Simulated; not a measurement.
# Ba2TaBiO6: a trial structure relaxed

Where does Ba2TaBiO6 go from the start given, structure listed in a database for this formula (C2/m, No. 12)?

Program: an electronic-structure code. Level of theory: DFT PBE, scalar-relativistic, plane waves, PAW. These are calculated values, not measurements.

### Step 1. The structure to begin with

The structure is monoclinic, space group C2/m (No. 12). Conventional cell: a = 10.574 Å, b = 6.107 Å, c = 6.167 Å, α = 90.00°, β = 125.28°, γ = 90.00°. Ba (site symmetry m) has 7 O at 2.75 to 3.08 Å in its first shell of neighbours. Ta (site symmetry 2/m) has 6 O at 2.01 to 2.02 Å in its first shell of neighbours. Around Bi (site symmetry 2/m) lie 6 O at 2.36 Å. O (site symmetry 1) is surrounded by 1 Ta at 2.01 Å and 1 Bi at 2.36 Å and 2 Ba at 2.84 to 2.87 Å. Around O (site symmetry m) lie 1 Ta at 2.02 Å and 1 Bi at 2.36 Å and 1 Ba at 2.75 Å.

As a file:

```xyz
10
Lattice="5.2869 -3.0533 0.0000 5.2869 3.0533 0.0000 -3.5617 0.0000 5.0344" Properties=species:S:1:pos:R:3 pbc="T T T"
Ba    1.7612    0.0000    1.2331
Ba    5.2509    0.0000    3.8013
Ta    5.2869    0.0000    0.0000
Bi   -1.7808    0.0000    2.5172
O     4.2455   -1.4187    0.9804
O     2.7666    1.4187    4.0541
O     4.2455    1.4187    0.9804
O     0.3331    0.0000    3.5775
O     2.7666   -1.4187    4.0541
O     6.6790    0.0000    1.4569
```

### Step 2. Probe: one point at the start

Contents of input.yaml:

```yaml
crystal:
  lattice:
    - [5.286902, -3.05334, 0.0]
    - [5.286902, 3.05334, 0.0]
    - [-3.561684, 0.0, 5.034435]
  atoms:
    - { symbol: Ba, position: [0.249071, 0.249071, 0.244936] }
    - { symbol: Ba, position: [0.750929, 0.750929, 0.755064] }
    - { symbol: Ta, position: [0.5, 0.5, 0.0] }
    - { symbol: Bi, position: [0.0, 0.0, 0.5] }
    - { symbol: O, position: [0.699424, 0.23478, 0.19473] }
    - { symbol: O, position: [0.300576, 0.76522, 0.80527] }
    - { symbol: O, position: [0.23478, 0.699424, 0.19473] }
    - { symbol: O, position: [0.270864, 0.270864, 0.710609] }
    - { symbol: O, position: [0.76522, 0.300576, 0.80527] }
    - { symbol: O, position: [0.729136, 0.729136, 0.289391] }
basis:
  ecutwfc: 420
kpoints:
  mp_grid: { grid: [4, 4, 4] }
hamiltonian:
  xc: pbe
scf:
  occupations: { method: gaussian, width: 0.1 }
  lower_state_search: "off"
output:
  forces: true
  stress: true
  eigenvalues: true
```

On the command line:

```console
$ dft run input.yaml --threads 1 --pin off --max-ram 2560MiB --backend cpu --events-out ev --progress --plain --runs-dir out
```

Standard output, shortened:

```text
Warning: RAYON_NUM_THREADS=1 ignored (pool sized by the plan → 1); use --threads N
[...]
Pseudopotentials: kind: paw
Pseudopotential: Ba, paw, valence charge 10, recommended cutoff 420 eV (normal), Ba.paw
Pseudopotential: Ta, paw, valence charge 13, recommended cutoff 420 eV (normal), Ta.paw
Pseudopotential: Bi, paw, valence charge 15, recommended cutoff 420 eV (normal), Bi.paw
Pseudopotential: O, paw, valence charge 6, recommended cutoff 420 eV (normal), O.paw
Functional definition: PBE
[...]
Crystal: 10 atoms, lattice volume = 162.539 Å³
Basis set: ecut = 420 eV, 3161 PW (Γ), exchange–correlation on 90×90×90 points (8 copies of the dense FFT grid, shifted against one another)
Bands: 52, of which v1, the nominal top of the filled ones, is band 42 counted from 1 (41 counted from 0)
Symmetry: 4 space group operations
Space group: C2/m (ITA 12), of the structure as read, at distance tolerance 5.5e-5 Å
k-points: 24 of 64
[...]
SCF iter   1: F=—  HF=-37643.030089 eV  |F-HF|=—  |Δ(HF+E_count)|=         —  Δρ=1.64e-3  dr2=6.09e-3  ethr=1.77e-3  ⟨swp⟩=9.0  Hψ=5997  notcnv=0
[...]
SCF iter   7: F=-37643.031878 eV  HF=-37643.031878 eV  |F-HF|=3.31e-8  |Δ(HF+E_count)|=   1.28e-7  Δρ=5.66e-6  dr2=4.33e-8  ethr=1.19e-10  ⟨swp⟩=9.8  Hψ=6806  notcnv=0
[...]
SCF converged after 7 iterations
Free energy (F): -37643.031878 eV
[...]
E sigma→0 (E₀):  -37643.031878 eV
Fermi energy:    11.329367 eV
[...]
--- Forces (eV/Å), atoms counted from 1 ---
  atom   1  Ba    -0.00025331    -0.00000000    -0.03360110
  atom   2  Ba     0.00025331     0.00000000     0.03360110
  atom   3  Ta     0.00000000     0.00000000    -0.00000000
  atom   4  Bi     0.00000000     0.00000000    -0.00000000
  atom   5  O     -0.00104342     0.07229597    -0.07779248
  atom   6  O      0.00104342    -0.07229597     0.07779248
  atom   7  O     -0.00104342    -0.07229597    -0.07779248
  atom   8  O      0.13961684     0.00000000    -0.01377286
[...]
--- Stress (GPa, compression-positive) ---
       -0.983444       0.000000       0.112025
        0.000000      -0.863622      -0.000000
        0.112025      -0.000000      -1.015901
  P = ⅓ Tr σ = -0.9543 GPa (-9.543 kbar)
--- Band table (eV; the first three rows and the last of 24) ---
[...]
```

Wall time 15 s (1 thread of Arm Neoverse V1, shared host); peak memory 0.52 GiB.

Read-out: pressure -1.0 GPa, largest force 0.14 eV/Å, gap on this mesh 2.57 eV. By this gap the next run takes a mesh of 6×6×6 and a smearing of 0.02 eV.

(Part 1 of 2 ends here.)
